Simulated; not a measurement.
# HfO2: Se on a O site, part 2 of 4

Aim: put Se on a O site into a supercell of HfO2 (Fm-3m host), relax it, and see where its spin, its levels and any extra charge sit.

DFT PBE, scalar-relativistic, plane waves, PAW.

## Step 3: Relaxing the defect cell

Atoms within 3.2 Å of the site are nudged at random by about 0.03 Å, and the nearest get small starting moments, so that symmetry and spin can break.

Contents of input.yaml:

```yaml
crystal:
  lattice:
    - [-5.115, 5.115, 0.0]
    - [0.0, 5.115, 5.115]
    - [2.5575, 7.6725, -5.115]
  atoms:
    - { symbol: Hf, position: [-0.0059160987, 0.0041562898, 0.0017394593], spin: 0.5 }
    - { symbol: Hf, position: [0.6585196709, 0.3364908267, 0.3355400941], spin: 0.5 }
    - { symbol: Hf, position: [0.333333, 0.666667, 0.666667] }
    - { symbol: Hf, position: [0.5059872189, 0.4944647708, -0.0023432345], spin: 0.5 }
    - { symbol: Hf, position: [0.166667, 0.833333, 0.333333] }
    - { symbol: Hf, position: [0.833333, 0.166667, 0.666667] }
    - { symbol: Hf, position: [0.0016715365, 0.4968871277, -0.0002583356], spin: 0.5 }
    - { symbol: Hf, position: [0.666667, 0.833333, 0.333333] }
    - { symbol: Hf, position: [0.333333, 0.166667, 0.666667] }
    - { symbol: Hf, position: [0.5, 0.0, 0.0] }
    - { symbol: Hf, position: [0.166667, 0.333333, 0.333333] }
    - { symbol: Hf, position: [0.833333, 0.666667, 0.666667] }
    - { symbol: Se, position: [0.7961576946, 0.3322814347, 0.0797938523], spin: 0.5 }
    - { symbol: O, position: [0.458333, 0.666667, 0.416667] }
    - { symbol: O, position: [0.125, 0.0, 0.75] }
    - { symbol: O, position: [0.291667, 0.833333, 0.083333] }
    - { symbol: O, position: [0.958333, 0.166667, 0.416667] }
    - { symbol: O, position: [0.625, 0.5, 0.75] }
    - { symbol: O, position: [0.791667, 0.833333, 0.083333] }
    - { symbol: O, position: [0.458333, 0.166667, 0.416667] }
    - { symbol: O, position: [0.125, 0.5, 0.75] }
    - { symbol: O, position: [0.291667, 0.333333, 0.083333] }
    - { symbol: O, position: [0.958333, 0.666667, 0.416667] }
    - { symbol: O, position: [0.625, 0.0, 0.75] }
    - { symbol: O, position: [0.375, 0.0, 0.25] }
    - { symbol: O, position: [0.041667, 0.333333, 0.583333] }
    - { symbol: O, position: [0.7143882026, 0.6635155501, 0.915659544] }
    - { symbol: O, position: [0.8715358757, 0.5026357415, 0.2550868137] }
    - { symbol: O, position: [0.541667, 0.833333, 0.583333] }
    - { symbol: O, position: [0.206799292, 0.166500631, 0.9170751262] }
    - { symbol: O, position: [0.3700350197, 0.4960921216, 0.2490374253] }
    - { symbol: O, position: [0.041667, 0.833333, 0.583333] }
    - { symbol: O, position: [0.7030872751, 0.1669424314, 0.9185304315] }
    - { symbol: O, position: [0.8700617828, 0.0040549112, 0.2559387363] }
    - { symbol: O, position: [0.541667, 0.333333, 0.583333] }
    - { symbol: O, position: [0.208333, 0.666667, 0.916667] }
magnetization:
  spin_polarized: true
basis:
  ecutwfc: 420
  fft_grid_basis: typed
kpoints:
  mp_grid: { grid: [2, 2, 2] }
hamiltonian:
  xc: pbe
  pseudopotentials: { kind: paw }
scf:
  occupations: { method: gaussian, width: 0.05 }
output:
  forces: true
  stress: false
  eigenvalues: false
  bader: false
  write_density: false
  volumetric_format: npy
  populations: true
relax:
  adjacent_minimum: "off"
  max_steps: 30
  f_tol: 0.05
```

Command:

```bash
> dft run input.yaml --threads 4 --pin off --max-ram 10240MiB --backend cpu --events-out ev --progress --plain --runs-dir out
```

Standard output:

```text
settings of this run that can trade accuracy for cost: output.eigenvalues: false. Do not mix this run's numbers with those of runs without the same settings; the input reference describes each key
Warning: RAYON_NUM_THREADS=4 ignored (pool sized by the plan → 4); use --threads N
Engine: dft, aarch64-unknown-linux-gnu
Pseudopotentials: kind: paw
Pseudopotential: Hf, paw, valence charge 26, recommended cutoff 420 eV (normal), Hf.paw
Pseudopotential: Se, paw, valence charge 16, recommended cutoff 420 eV (normal), Se.paw
Pseudopotential: O, paw, valence charge 6, recommended cutoff 420 eV (normal), O.paw
Functional definition: PBE
  parameter kappa = 0.804
  parameter beta = 0.06672455060314922
  exchange = pbe_x(kappa = kappa, mu = beta*pi^2/3)
  correlation = pbe_c(beta = beta)
Crystal: 36 atoms, lattice volume = 401.475 Å³
Basis set: ecut = 420 eV, 7857 PW (Γ), exchange–correlation on 100×100×128 points (8 copies of the dense FFT grid, shifted against one another)
Bands: 282, of which v1, the nominal top of the filled ones, is band 233 counted from 1 (232 counted from 0)
Symmetry: 1 space group operations
Space group: P1 (ITA 1), of the structure as read, at distance tolerance 7.4e-5 Å
Magnetic group: BNS 1.1 (UNI 1), of the structure as read, at distance tolerance 7.4e-5 Å
k-points: 8
Non-local potential: Hf, projectors of the file, l = 0: 3, l = 1: 2, l = 2: 2, l = 3: 3
Non-local potential: Se, projectors of the file, l = 0: 2, l = 1: 2, l = 2: 3, l = 3: 1
Non-local potential: O, projectors of the file, l = 0: 2, l = 1: 2, l = 2: 1
PAW form: soft (Blöchl's): semilocal exchange-correlation on the pseudo side does not see the compensation charge
PAW one-centre angular grid: Hf, 590 points (default); XC on 64 Gauss nodes
PAW one-centre angular grid: Se, 590 points (default); XC on 64 Gauss nodes
PAW one-centre angular grid: O, 110 points (default); XC on 64 Gauss nodes
Initial density: superposition of atomic densities (chi_scale 0.1, normalization cell, long waves kept (reshape's long-wave potential 0.09 eV rms))
Starting moments: Σ|m| = 2.5 μB on 5 of 36 sites
Initial wavefunctions: pseudopotential atomic-orbital guess
Functional: x = pbe(κ = 0.804, μ = 0.2195149727645171), c = pbe(β = 0.06672455060314922)
SCF iter   1: F=—  HF=-207229.563112 eV  |F-HF|=—  |Δ(HF+E_count)|=         —  Δρ=4.36e-2 (↑4.18e-2 ↓4.36e-2)  dr2=2.30e1  dr2_m=1.40e-1  M=0.000 μB ∫|m|=0.675 μB  β_m=0.30  ethr=3.10e-3  ⟨swp⟩=5.6  Hψ=14842  notcnv=0  defer=14
Mixer restart at iter 1: flushing history
preconditioner: auto → Resta (q_TF=auto, 2.797 Å⁻¹)  ε∞=5.2  [insulator: Δε(μ)=1.728 eV  Ē_g=18.895 eV  σ=0.050 eV  W_gap=1.00  n_scr=148 (ndim 8)  ℏωp=38.5 eV  f_vac=0.003  D(μ)=0.00/eV (n_scr^D=0)  ε∞_Penn≈5.2]
spin=Collinear: Resta preconditioning applied to the charge; magnetization (m = ρ↑ − ρ↓) channel mixes plain (no charge-response kernel on spin).
SCF iter   2: F=—  HF=-207227.726122 eV  |F-HF|=—  |Δ(HF+E_count)|=    1.84e0  Δρ=2.93e-2 (↑2.75e-2 ↓2.93e-2)  dr2=1.05e1  dr2_m=7.45e-2  M=0.000 μB ∫|m|=0.505 μB  β_m=0.53  ethr=3.10e-3  ⟨swp⟩=4.0  Hψ=7812  notcnv=0  defer=686
SCF iter   3: F=—  HF=-207227.979853 eV  |F-HF|=—  |Δ(HF+E_count)|=   2.54e-1  Δρ=1.11e-2 (↑1.04e-2 ↓1.11e-2)  dr2=1.79e0  dr2_m=6.42e-3  M=0.000 μB ∫|m|=0.198 μB  β_m=0.55  ethr=2.25e-3  ⟨swp⟩=3.0  Hψ=5844  notcnv=0  defer=686
SCF iter   4: F=—  HF=-207228.130335 eV  |F-HF|=—  |Δ(HF+E_count)|=   1.50e-1  Δρ=3.90e-3 (↑3.90e-3 ↓3.90e-3)  dr2=2.29e-1  dr2_m=1.07e-3  M=0.000 μB ∫|m|=0.050 μB  β_m=0.78  ethr=3.83e-4  ⟨swp⟩=3.0  Hψ=8742  notcnv=0  defer=705
SCF iter   5: F=—  HF=-207228.239988 eV  |F-HF|=—  |Δ(HF+E_count)|=         —  Δρ=1.60e-3 (↑1.60e-3 ↓1.50e-3)  dr2=4.56e-2  dr2_m=2.92e-5  M=0.000 μB ∫|m|=0.011 μB  β_m=0.78  ethr=4.92e-5  ⟨swp⟩=2.0  Hψ=8471  notcnv=0  defer=705
Mixer restart at iter 5: flushing history
SCF iter   6: F=—  HF=-207228.241263 eV  |F-HF|=—  |Δ(HF+E_count)|=   1.27e-3  Δρ=1.04e-3 (↑1.00e-3 ↓1.04e-3)  dr2=1.19e-2  dr2_m=5.24e-6  M=0.000 μB ∫|m|=0.005 μB  β_m=0.65  ethr=9.80e-6  ⟨swp⟩=2.0  Hψ=8319  notcnv=0  defer=705
SCF iter   7: F=—  HF=-207228.235189 eV  |F-HF|=—  |Δ(HF+E_count)|=   6.07e-3  Δρ=4.79e-4 (↑4.65e-4 ↓4.79e-4)  dr2=5.18e-3  dr2_m=3.04e-6  M=0.000 μB ∫|m|=0.004 μB  β_m=0.82  ethr=2.56e-6  ⟨swp⟩=2.0  Hψ=8235  notcnv=0  defer=705
SCF iter   8: F=—  HF=-207228.240591 eV  |F-HF|=—  |Δ(HF+E_count)|=   5.40e-3  Δρ=4.24e-4 (↑4.24e-4 ↓4.17e-4)  dr2=2.77e-3  dr2_m=9.07e-8  M=0.000 μB ∫|m|=0.001 μB  β_m=0.67  ethr=1.11e-6  ⟨swp⟩=2.0  Hψ=8048  notcnv=0  defer=705
SCF iter   9: F=—  HF=-207228.240672 eV  |F-HF|=—  |Δ(HF+E_count)|=   8.09e-5  Δρ=4.78e-5 (↑4.39e-5 ↓4.78e-5)  dr2=3.20e-5  dr2_m=1.66e-7  M=0.000 μB ∫|m|=0.001 μB  β_m=0.80  ethr=5.94e-7  ⟨swp⟩=2.0  Hψ=8048  notcnv=0  defer=705
SCF iter  10: F=-207228.240740 eV  HF=-207228.240739 eV  |F-HF|=1.30e-6  |Δ(HF+E_count)|=   6.69e-5  Δρ=1.85e-5 (↑1.75e-5 ↓1.85e-5)  dr2=3.60e-6  dr2_m=2.28e-8  M=0.000 μB ∫|m|=0.000 μB  ethr=6.86e-9  ⟨swp⟩=3.0  Hψ=17190  notcnv=0
WARN: the starting moments were not kept: the SCF closed with an absolute magnetisation of 3.4e-4 μB, where they sum to 2.5 μB in size (5 sites). That is at most 0.1 of that sum. Measured as dr2_m measures the in/out step, that magnetisation stands 4.3e-9 eV from none, at or under the dr2_threshold of 6.3e-5 eV: it is no larger than a step whose dr2_m would equal this threshold. The system may hold no moment; this SCF shows only that its start led to no more than that. To try another start: raise the starting moments (crystal.atoms[].spin, magnetization.per_species, magnetization.initial_magnetization, or on a non-collinear deck that types none of these the spinor_matrix: blocks that start its atoms; where the total moment is fixed, keep their sum and leave initial_magnetization as it is; typed ones take the place of any that the run laid by itself, positive ones on a crystal's lanthanoids without a Hubbard term where scf.initial_density.shell_occupations: [] is typed) or, if the notice of its spin-set hold's release reads "site moments contracting" or "site moments show no strong build", lengthen the hold (scf.mixing.spin_hold: { on: { confirm: 4 } }). Each may lead to a state that holds a moment. A second SCF, from the converged charge density, with the starting moments and any scf.initial_density.shell_occupations laid on it anew, would have followed, and was not run: the deck does not ask for one (magnetization.retry_lost_moments is false, the default). To let it run, set magnetization.retry_lost_moments: true and run the deck again, where that key's refused combinations let it; where memory then withholds it, that run's warning says so.
SCF 1 converged in 10 iterations: F = -207228.240740 eV  dr2 = 3.60e-6
relax step   1: F+E_penalty+E_count = -207228.24074036 eV  Δ(F+E_penalty+E_count) = +0.000e0 eV  max|allowed force component| = 6.160e0 eV/Å  Δτ_max = 0.0000 Å  (10 SCF iters, dr2 threshold 6.25e-5 eV, accepted)
[... from here on, the SCF cycles and remarks between the steps are left out, and one step in 2 is shown ...]
relax step   2: F+E_penalty+E_count = -207231.73526987 eV  Δ(F+E_penalty+E_count) = -3.495e0 eV  max|allowed force component| = 1.405e0 eV/Å  Δτ_max = 0.1949 Å  (7 SCF iters, dr2 threshold 1.00e-4 eV, accepted)
relax step   4: F+E_penalty+E_count = -207233.38884800 eV  Δ(F+E_penalty+E_count) = -8.464e-1 eV  max|allowed force component| = 5.239e-1 eV/Å  Δτ_max = 0.2000 Å  (8 SCF iters, dr2 threshold 3.52e-5 eV, accepted)
relax step   6: F+E_penalty+E_count = -207233.64090148 eV  Δ(F+E_penalty+E_count) = -2.511e-2 eV  max|allowed force component| = 4.844e-1 eV/Å  Δτ_max = 0.1408 Å  (6 SCF iters, dr2 threshold 1.00e-4 eV, accepted)
relax step   8: F+E_penalty+E_count = -207234.25118594 eV  Δ(F+E_penalty+E_count) = -1.738e-1 eV  max|allowed force component| = 2.152e-1 eV/Å  Δτ_max = 0.2000 Å  (7 SCF iters, dr2 threshold 7.99e-5 eV, accepted)
relax step  10: F+E_penalty+E_count = -207234.33065531 eV  Δ(F+E_penalty+E_count) = -1.096e-2 eV  max|allowed force component| = 1.439e-1 eV/Å  Δτ_max = 0.1083 Å  (8 SCF iters, dr2 threshold 3.15e-6 eV, accepted)
relax step  12: F+E_penalty+E_count = -207234.34260992 eV  Δ(F+E_penalty+E_count) = -1.195e-2 eV  max|allowed force component| = 6.068e-2 eV/Å  Δτ_max = 0.0638 Å  (10 SCF iters, accepted)
relax step  13: F+E_penalty+E_count = -207234.34502207 eV  Δ(F+E_penalty+E_count) = -2.412e-3 eV  max|allowed force component| = 4.277e-2 eV/Å  Δτ_max = 0.0274 Å  (8 SCF iters, accepted)
SCF converged after 8 iterations
Magnetization: 0.0000 μB (233.0000 up, 233.0000 down)
Absolute magnetization: 0.0000 μB (∫|ρ↑−ρ↓|, with the PAW one-centre terms)
Spin contamination: 0.0000 ħ² per cell (⟨S²⟩ above its minimum at these occupations)
Per-site moments (μB) at R_I (Å): [(4.850827722184192e-9, 0.8504852438523977), (-5.3739733796677885e-9, 0.824003973257199), (-3.8664732750008493e-10, 0.832961033560724), (-2.0417458881083405e-9, 0.8124050306828022), (1.7184006024057896e-9, 0.846069645650866), (1.7818289007047466e-9, 0.843246409823671), (3.5359803618971883e-9, 0.829237371277979), (-1.1764515764222952e-9, 0.836110461238061), (-8.683641117202599e-10, 0.8411760381900998), (2.353073198399797e-9, 0.8331862704742977), (-2.587909873491737e-10, 0.8247724216780237), (9.444894061822825e-10, 0.8485418221085722), (8.763223054170535e-9, 0.9953548678467935), (-2.5984136865019583e-9, 0.8521703499474047), (-7.120186074697116e-9, 0.8411760381900998), (-1.1896988475052236e-8, 0.8687427442909961), (8.832513520271471e-9, 0.8662171427118776), (-4.451028241202104e-9, 0.8124050306828022), (-1.9135254095147268e-9, 0.836110461238061), (3.102353829755478e-10, 0.8477701358553571), (1.63358467916819e-8, 0.829237371277979), (-4.673286639016382e-9, 0.8351079806837433), (-5.139071321636471e-10, 0.846069645650866), (-1.2160287528189916e-9, 0.843246409823671), (-5.059688311681406e-9, 0.8611180874813681), (-2.6377515665153963e-9, 0.8508053482841651), (1.5732612496298487e-9, 0.8331862704742977), (-4.462389930247296e-9, 0.8247724216780237), (-1.3634271613220246e-8, 0.8485418221085722), (1.5896187317851665e-9, 0.8581018422278851), (4.764602475121495e-9, 0.8422874917316042), (-5.284272255894436e-9, 0.832961033560724), (7.349596817685973e-9, 0.8504852438523977), (5.02837224991964e-9, 0.8558435148699061), (-4.725790006500709e-9, 0.824003973257199), (8.20066441350174e-9, 0.863876908567055)]
Free energy (F): -207234.345022 eV
Harris-Foulkes:  -207234.345022 eV  (|F-HF|=5.06e-8)
Internal energy: -207234.345022 eV  (E = F + TS)
E sigma→0 (E₀):  -207234.345022 eV
Fermi energy:    17.963618 eV
--- Per-component energies (eV) ---
  E_band       = 360.600224
  E_kinetic    = 9263.321023
  E_local      = -71536.110702  (includes V_loc(G=0)·N_el)
  E_nonlocal   = -14403.800314
  E_hartree    = 33018.149827
  E_xc         = -5420.694420
  E_vxc        = -5484.260917  (∫ρ·V_xc dr)
  E_paw        = -88680.702663  (= ΣΔE_a)
  E_vpaw       = 16485.093473  (= ΣTr[D̂ρ^β])
  E_aug_tail   = 0.056703  (compensation charges beyond the density's cutoff)
  E_ewald      = -69474.564477
  E_smearing   = -0.000000  (= −TS)
  E_closure    = -0.000000  (closes the sum)
  Σ components = -207234.345022   (vs F -207234.345022, Δ=0.00e0)
--- Forces (eV/Å), atoms counted from 1 ---
  atom   1  Hf     0.00690231     0.00217020     0.00687232
  atom   2  Hf    -0.02496974    -0.01810098     0.04276684
  atom   3  Hf     0.00886354    -0.00040029    -0.01606433
  atom   4  Hf     0.01062017     0.01505582    -0.01124560
  atom   5  Hf    -0.01348185    -0.01616693     0.00924501
  atom   6  Hf    -0.00024143     0.00578824    -0.00484270
  atom   7  Hf     0.03650945     0.01011405    -0.02691800
  atom   8  Hf    -0.01423677    -0.02539618     0.01625016
  atom   9  Hf     0.00510382     0.00320756    -0.00328530
  atom  10  Hf     0.01294585     0.02138392    -0.01653055
  atom  11  Hf    -0.02117244    -0.01247328     0.01237252
  atom  12  Hf    -0.00963611     0.00229238    -0.01415196
  atom  13  Se    -0.00770393     0.00088141     0.01126886
  atom  14  O      0.00711727     0.02070625    -0.00637678
  atom  15  O     -0.01036493    -0.01032881     0.01393110
  atom  16  O     -0.00207442    -0.00362025    -0.01635533
  atom  17  O      0.00368175     0.01452434     0.00557912
  atom  18  O     -0.02207151    -0.00083299     0.00632095
  atom  19  O      0.01267451     0.00831798    -0.01609653
  atom  20  O      0.01631782     0.01110173    -0.00626676
  atom  21  O     -0.00423109    -0.02347445     0.01452888
  atom  22  O      0.00629196     0.01457651     0.00397691
  atom  23  O      0.00660123     0.00098227    -0.01641535
  atom  24  O     -0.00376866    -0.00703230     0.01824015
  atom  25  O     -0.00258577    -0.00358456    -0.00408433
  atom  26  O      0.01364738     0.01522837    -0.00905455
  atom  27  O     -0.01715970    -0.01484581     0.00700915
  atom  28  O      0.00892341    -0.00500303     0.00229374
  atom  29  O      0.00091622    -0.00201847     0.00442372
  atom  30  O     -0.01606851    -0.00708961     0.00489106
  atom  31  O      0.01155867     0.01117366    -0.00147376
  atom  32  O     -0.00132005     0.00655449    -0.00704955
  atom  33  O      0.00042496    -0.01101715     0.00305263
  atom  34  O      0.01051239    -0.00319562    -0.02124854
  atom  35  O      0.00353423     0.01169845     0.00395627
  atom  36  O     -0.01218962    -0.01116866     0.01045036
  max |Σ_I F_I| component: 1.30e-4 eV/Å
--- Relaxed structure (13 steps of the walk, 12 accepted, 0 SCFs on fresh bases) ---
  F+E_penalty+E_count = -207234.34502207 eV   max|allowed force component| = 4.277e-2 eV/Å
  atoms:
    - { symbol: Hf, position: [-0.00806524012164066, -0.006245193182941499, -0.00040952586374966423] }
    - { symbol: Hf, position: [0.6671612757877926, 0.29942665379340033, 0.36126669161615166] }
    - { symbol: Hf, position: [0.3153863522703225, 0.6876578113415728, 0.6432770240968946] }
    - { symbol: Hf, position: [0.47071767057217767, 0.4843651577028265, -0.014318340483150366] }
    - { symbol: Hf, position: [0.1715716872567145, 0.8154556290703112, 0.31841269526453675] }
    - { symbol: Hf, position: [0.8320042537944788, 0.16413102169637817, 0.6582957452578861] }
    - { symbol: Hf, position: [0.04112639942557518, 0.5159708755585398, -0.05483920256211819] }
    - { symbol: Hf, position: [0.6829540797741229, 0.8160342424413999, 0.318961669720743] }
    - { symbol: Hf, position: [0.32300104433084925, 0.14188643674739448, 0.668939021052859] }
    - { symbol: Hf, position: [0.48782606430256975, -0.0015882599725556643, -0.014298896497138777] }
    - { symbol: Hf, position: [0.1662640444434085, 0.3129051302109889, 0.32766797272552983] }
    - { symbol: Hf, position: [0.8461276400114188, 0.6433706966712472, 0.6520954948006669] }
    - { symbol: Se, position: [0.7471789437175484, 0.4236593194814666, 0.09958072282048987] }
    - { symbol: O, position: [0.4178979562985841, 0.7327056777036236, 0.4124134342469309] }
    - { symbol: O, position: [0.09488550554686323, 0.027814774800351993, 0.7474257258101067] }
    - { symbol: O, position: [0.3047547369800767, 0.7960333518634879, 0.08112508588180581] }
    - { symbol: O, position: [0.9763953572286385, 0.11580622403466265, 0.423476590228922] }
    - { symbol: O, position: [0.689564524644501, 0.4475642400263055, 0.7797558255616215] }
    - { symbol: O, position: [0.8611418145386733, 0.7729484307421628, 0.09517452477447624] }
    - { symbol: O, position: [0.4924825293326723, 0.11494949574034033, 0.44026143713186255] }
    - { symbol: O, position: [0.16515780961146767, 0.46589086575289884, 0.721283142065483] }
    - { symbol: O, position: [0.2493392407736358, 0.3656140357809617, 0.07629089197929295] }
    - { symbol: O, position: [0.9242826830333175, 0.7242776069124988, 0.42119966216413685] }
    - { symbol: O, position: [0.5731046443122282, 0.08839775152610951, 0.7494799281559863] }
    - { symbol: O, position: [0.3935422047120918, 0.017264596722559533, 0.22106487815461318] }
    - { symbol: O, position: [0.049338082175506365, 0.3361881527216918, 0.5597284315525994] }
    - { symbol: O, position: [0.7520287495649386, 0.7293020106083727, 0.8759740867040827] }
    - { symbol: O, position: [0.8491833445913748, 0.48440732833031047, 0.3241811978095042] }
    - { symbol: O, position: [0.5291755875225133, 0.8048150130443098, 0.6317996327620611] }
    - { symbol: O, position: [0.19893899431682788, 0.1477623088251392, 0.9235236997175497] }
    - { symbol: O, position: [0.34486635593699244, 0.4718101798472553, 0.2996900182825859] }
    - { symbol: O, position: [0.012047347316670266, 0.8274270477609017, 0.6127042119642873] }
    - { symbol: O, position: [0.6867074675751632, 0.1388782948117243, 0.9617497630614558] }
    - { symbol: O, position: [0.8788380157201319, 0.018117264760507484, 0.2327923371828528] }
    - { symbol: O, position: [0.568993701754328, 0.38949666142462114, 0.5732133890853425] }
    - { symbol: O, position: [0.22807360104746444, 0.6828540011991732, 0.8801939463728392] }
--- Löwdin populations: 36 sites ---
  site symbol       q [e]    m [muB]
     0     Hf     24.6143     0.0000
     1     Hf     24.7213    -0.0000
     2     Hf     24.6272     0.0000
     3     Hf     24.7590    -0.0000
     4     Hf     24.5724    -0.0000
     5     Hf     24.5911    -0.0000
     6     Hf     24.7792    -0.0000
     7     Hf     24.5746     0.0000
     8     Hf     24.6051     0.0000
     9     Hf     24.5833     0.0000
    10     Hf     24.5856    -0.0000
    11     Hf     24.5783     0.0000
    12     Se     16.1474     0.0000
    13      O      6.6512    -0.0000
    14      O      6.6525    -0.0000
    15      O      6.6920    -0.0000
    16      O      6.6518     0.0000
    17      O      6.6439    -0.0000
    18      O      6.6475    -0.0000
    19      O      6.6788    -0.0000
    20      O      6.6434     0.0000
    21      O      6.6515    -0.0000
    22      O      6.6423    -0.0000
    23      O      6.6582    -0.0000
    24      O      6.6951    -0.0000
    25      O      6.6607    -0.0000
    26      O      6.6548     0.0000
    27      O      6.6495    -0.0000
    28      O      6.6632    -0.0000
    29      O      6.6722     0.0000
    30      O      6.7026     0.0000
    31      O      6.6483    -0.0000
    32      O      6.6577     0.0000
    33      O      6.6580     0.0000
    34      O      6.6255    -0.0000
    35      O      6.6335     0.0000
  spilling = 0.002419 (of n_electrons = 466.000000)
settings of this run that can trade accuracy for cost: output.eigenvalues: false. Do not mix this run's numbers with those of runs without the same settings; the input reference describes each key
```

Wall time 10 min (4 threads of Arm Neoverse V1, shared host); peak memory 3.1 GiB.

| step | energy from step 1 (eV) | largest force component (eV/Å) |
| --- | --- | --- |
| 1 | 0.000 | 6.160 |
| 2 | -3.495 | 1.405 |
| 3 | -4.302 | 0.751 |
| 4 | -5.148 | 0.524 |
| 5 | -5.375 | 0.596 |
| 6 | -5.400 | 0.484 |
| 7 | -5.837 | 0.370 |
| 8 | -6.010 | 0.215 |
| 9 | -6.079 | 0.110 |
| 10 | -6.090 | 0.144 |
| 11 | -6.006 | 0.433 |
| 12 | -6.102 | 0.061 |
| 13 | -6.104 | 0.043 |

(Part 2 of 4 ends here.)
